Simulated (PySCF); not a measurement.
**CH3F3Si (SMILES C[Si](F)(F)F) at revPBE/6-31G(d) (spherical functions)**

What is the energy change on altering one bond length of CH3F3Si at revPBE/6-31G* (spherical functions)? The job is set up through a Python script.

Program for the calculation: PySCF 2.14.0.

1 further run of the same task is left out (set aside as unsound or not needed).

### Step 1. The structure to begin with

CH3F3Si has 8 atoms, charge 0, and is taken as a singlet. SMILES: `C[Si](F)(F)F`. The coordinates come from a PBE0-D4/def2-TZVP relaxation.

Bond lengths: C1–Si2 1.828 Å, Si2–F3 1.579 Å, Si2–F4 1.579 Å, Si2–F5 1.579 Å, C1–H6 1.092 Å, C1–H7 1.092 Å, C1–H8 1.092 Å. Some angles: C1–Si2–F3 111.8°, C1–Si2–F4 111.8°, C1–Si2–F5 111.8°, F3–Si2–F4 107.1°, F3–Si2–F5 107.1°, F4–Si2–F5 107.1°, Si2–C1–H6 110.5°, Si2–C1–H7 110.5°, Si2–C1–H8 110.5°, H6–C1–H7 108.4°.

### Step 2. The energy at revPBE/6-31G(d) (spherical functions)

Contents of input.py:

```python
# C[Si](F)(F)F
from pyscf import gto, dft

mol = gto.M(
    atom='''
C     -1.521796    -0.345253     0.990216
Si     1.328100     0.267396    -0.862471
F      3.729186    -1.034058     0.338639
F      1.076010    -0.761560    -3.651707
F      1.916182     3.186078    -1.054089
H     -1.893884    -2.371984     1.095096
H     -1.304478     0.377756     2.910367
H     -3.155465     0.573910     0.128312
''',
    spin=0,
    verbose=3,
    basis='6-31g*',
    max_memory=1860,
    unit='bohr',
)

mf = dft.RKS(mol)
mf.xc = 'revpbe'
mf.grids.level = 5
mf.conv_tol = 1e-10
mf.kernel()
if not mf.converged:
    mf = mf.newton().run(mf.mo_coeff, mf.mo_occ)

etot = mf.e_tot
print('E(%s) = %.9f' % ('REVPBE', etot))
```

Command:

```
$ OMP_NUM_THREADS=1 python input.py
```

Standard output:

```text
converged SCF energy = -628.92262250782
E(REVPBE) = -628.922622508
```

Run time: 18 s. Hardware: 1 thread of Intel Xeon Platinum 8259CL at 2.50GHz (Skylake/Cascade Lake), shared host; peak memory 0.41 GiB.

### Step 3. The distorted shape at the same level

Contents of mol.xyz:

```xyz
8
CH3F3Si
C     -1.821778     0.368259     0.015521
Si    -0.313678     0.692459    -0.964879
F      1.973400    -0.547200     0.179200
F     -0.447078     0.147959    -2.440879
F     -0.002478     2.236959    -1.066279
H     -2.018678    -0.704241     0.071021
H     -1.706778     0.750859     1.031621
H     -2.686278     0.854659    -0.440579
```

Contents of job.py:

```python
from pyscf import gto, dft

mol = gto.Mole()
mol.atom = 'mol.xyz'
mol.spin = 0
mol.charge = 0
mol.basis = '6-31g*'
mol.max_memory = 1860
mol.verbose = 4
mol.build()

ks = dft.RKS(mol, xc='revpbe')
ks.conv_tol = 1e-10
ks.grids.level = 5
ks.kernel()
if not ks.converged:
    ks = ks.newton().run(ks.mo_coeff, ks.mo_occ)

e_tot = ks.e_tot
print('E = %.10f Eh' % e_tot)
```

Command:

```
$ OMP_NUM_THREADS=1 python job.py
```

Standard output:

```text
PySCF version 2.14.0

[INPUT] num. atoms = 8
[INPUT] num. electrons = 50
[INPUT] charge = 0
[INPUT] spin (= nelec alpha-beta = 2S) = 0
[INPUT] symmetry False subgroup None
[INPUT] Mole.unit = angstrom
[INPUT] Symbol           X                Y                Z      unit          X                Y                Z       unit  Magmom
[INPUT]  1 C     -1.821778000000   0.368259000000   0.015521000000 AA   -3.442661479758   0.695908652906   0.029330439179 Bohr   0.0
[INPUT]  2 Si    -0.313678000000   0.692459000000  -0.964879000000 AA   -0.592765511301   1.308557862490  -1.823357053344 Bohr   0.0
[INPUT]  3 F      1.973400000000  -0.547200000000   0.179200000000 AA    3.729185534217  -1.034058135362   0.338638921522 Bohr   0.0
[INPUT]  4 F     -0.447078000000   0.147959000000  -2.440879000000 AA   -0.844854976318   0.279601987665  -4.612592813202 Bohr   0.0
[INPUT]  5 F     -0.002478000000   2.236959000000  -1.066279000000 AA   -0.004682741337   4.227239861881  -2.014975282375 Bohr   0.0
[INPUT]  6 H     -2.018678000000  -0.704241000000   0.071021000000 AA   -3.814748553685  -1.330822615690   0.134210239093 Bohr   0.0
[INPUT]  7 H     -1.706778000000   0.750859000000   1.031621000000 AA   -3.225342975433   1.418917868165   1.949481154350 Bohr   0.0
[INPUT]  8 H     -2.686278000000   0.854659000000  -0.440579000000 AA   -5.076329714444   1.615071439895  -0.832573646235 Bohr   0.0

nuclear repulsion = 231.088403515504
number of shells = 38
number of NR pGTOs = 171
number of NR cGTOs = 80
basis = 6-31g*
ecp = {}

******** <class 'pyscf.dft.rks.RKS'> ********
method = RKS
initial guess = minao
damping factor = 0
level_shift factor = 0
DIIS = <class 'pyscf.scf.diis.CDIIS'>
diis_start_cycle = 1
diis_space = 8
diis_damp = 0
SCF conv_tol = 1e-10
SCF conv_tol_grad = None
SCF max_cycles = 50
direct_scf = True
direct_scf_tol = 1e-13
XC library pyscf.dft.libxc version 7.0.0
    S. Lehtola, C. Steigemann, M. J.T. Oliveira, and M. A.L. Marques.,  SoftwareX 7, 1–5 (2018)
XC functionals = revpbe
    Y. Zhang and W. Yang.,  Phys. Rev. Lett. 80, 890 (1998)
    J. P. Perdew, K. Burke, and M. Ernzerhof.,  Phys. Rev. Lett. 77, 3865 (1996)
    J. P. Perdew, K. Burke, and M. Ernzerhof.,  Phys. Rev. Lett. 78, 1396 (1997)
radial grids:
    Treutler-Ahlrichs [JCP 102, 346 (1995); DOI:10.1063/1.469408] (M4) radial grids

becke partition: Becke, JCP 88, 2547 (1988); DOI:10.1063/1.454033
pruning grids: <function nwchem_prune>
grids dens level: 5
symmetrized grids: False
atomic radii adjust function: <function treutler_atomic_radii_adjust>
small_rho_cutoff = 0
Set gradient conv threshold to 1e-05
Initial guess from minao.
tot grids = 288784
init E= -628.892195474702
  HOMO = -0.402754982196624  LUMO = -0.160529313305429  gap/eV = 6.59130
cycle= 1 E= -628.395305268862  delta_E= 0.497  |g|= 1.25  |ddm|= 2.47
  HOMO = -0.0289441241202564  LUMO = 0.015063094085241  gap/eV = 1.19750
cycle= 2 E= -616.491605954749  delta_E= 11.9  |g|= 3.43  |ddm|=  6.4
  HOMO = -0.209061167028027  LUMO = -0.0876035600934979  gap/eV = 3.30503
cycle= 3 E= -628.090524954096  delta_E= -11.6  |g|= 1.75  |ddm|= 6.32
  HOMO = -0.283186771779654  LUMO = -0.113261134576851  gap/eV = 4.62391
cycle= 4 E= -628.503127092156  delta_E= -0.413  |g|= 0.937  |ddm|= 0.682
  HOMO = -0.236815917082733  LUMO = -0.178496324257877  gap/eV = 1.58696
cycle= 5 E= -628.690294956915  delta_E= -0.187  |g|= 0.497  |ddm|= 1.21
  HOMO = -0.16622611355398  LUMO = -0.144630479215754  gap/eV = 0.58765
cycle= 6 E= -628.609932222873  delta_E= 0.0804  |g|= 0.695  |ddm|= 0.841
  HOMO = -0.167192787110228  LUMO = -0.142592294162215  gap/eV = 0.66941
cycle= 7 E= -628.684512017527  delta_E= -0.0746  |g|= 0.485  |ddm|= 0.262
  HOMO = -0.175274170606106  LUMO = -0.149844632859758  gap/eV = 0.69197
cycle= 8 E= -628.690931473906  delta_E= -0.00642  |g|= 0.455  |ddm|= 0.0855
  HOMO = -0.178762566163899  LUMO = -0.14838684550406  gap/eV = 0.82657
cycle= 9 E= -628.719164781206  delta_E= -0.0282  |g|= 0.319  |ddm|= 0.188
  HOMO = -0.192649374083845  LUMO = -0.15038543137806  gap/eV = 1.15006
cycle= 10 E= -628.746140870302  delta_E= -0.027  |g|= 0.0548  |ddm|= 0.304
  HOMO = -0.195382402348853  LUMO = -0.150069169355767  gap/eV = 1.23304
cycle= 11 E= -628.747002968352  delta_E= -0.000862  |g|= 0.0035  |ddm|= 0.0713
  HOMO = -0.195819496991965  LUMO = -0.150323643900967  gap/eV = 1.23801
cycle= 12 E= -628.747005907638  delta_E= -2.94e-06  |g|= 0.00316  |ddm|= 0.0118
  HOMO = -0.195790362142924  LUMO = -0.150270798376071  gap/eV = 1.23865
cycle= 13 E= -628.747006758683  delta_E= -8.51e-07  |g|= 0.00211  |ddm|= 0.00194
  HOMO = -0.19565682102883  LUMO = -0.150255501919395  gap/eV = 1.23543
cycle= 14 E= -628.747007921004  delta_E= -1.16e-06  |g|= 0.000164  |ddm|= 0.00228
  HOMO = -0.195664422960775  LUMO = -0.150262863200656  gap/eV = 1.23544
cycle= 15 E= -628.747007925451  delta_E= -4.45e-09  |g|= 6.51e-05  |ddm|= 0.00013
  HOMO = -0.195666924769837  LUMO = -0.150262275255641  gap/eV = 1.23552
cycle= 16 E= -628.747007926644  delta_E= -1.19e-09  |g|= 9.28e-06  |ddm|= 8.02e-05
  HOMO = -0.195666396576442  LUMO = -0.150261685439376  gap/eV = 1.23553
cycle= 17 E= -628.747007926668  delta_E= -2.38e-11  |g|= 2.65e-06  |ddm|= 1.58e-05
  HOMO = -0.195665600965181  LUMO = -0.150261990568713  gap/eV = 1.23550
Extra cycle  E= -628.747007926596  delta_E= 7.2e-11  |g|= 1.64e-05  |ddm|= 2e-05
converged SCF energy = -628.747007926596
E = -628.7470079266 Eh
```

It took 26 s on 1 thread of Intel Xeon Platinum 8259CL at 2.50GHz (Skylake/Cascade Lake), shared host; peak memory 0.41 GiB.

### Step 4. What came out

At revPBE/6-31G* (spherical functions):

| quantity | value |
| --- | --- |
| first shape: total energy | -628.92262 Eh |
| first shape: dipole moment | 2.19 D |
| first shape: HOMO energy | -8.49 eV |
| first shape: LUMO energy | 0.90 eV |
| first shape: HOMO–LUMO gap | 9.39 eV |
| distorted shape: total energy | -628.74701 Eh |
| distorted shape: dipole moment | 5.73 D |
| distorted shape: HOMO energy | -5.32 eV |
| distorted shape: LUMO energy | -4.09 eV |
| distorted shape: HOMO–LUMO gap | 1.24 eV |
| energy change with the Si2–F3 bond stretched from 1.579 to 2.842 Å | 4.779 eV |

**Reading.** One bond (distorted shape) is far stretched, which a spin-restricted single reference describes badly; a broken-symmetry solution may lie lower. With the Si2–F3 bond stretched from 1.579 to 2.842 Å the energy rises by 4.78 eV (461 kJ/mol). The first shape isn't relaxed at this level, so the change isn't measured from a minimum. A restricted reference can't describe the breaking bond well at this length.
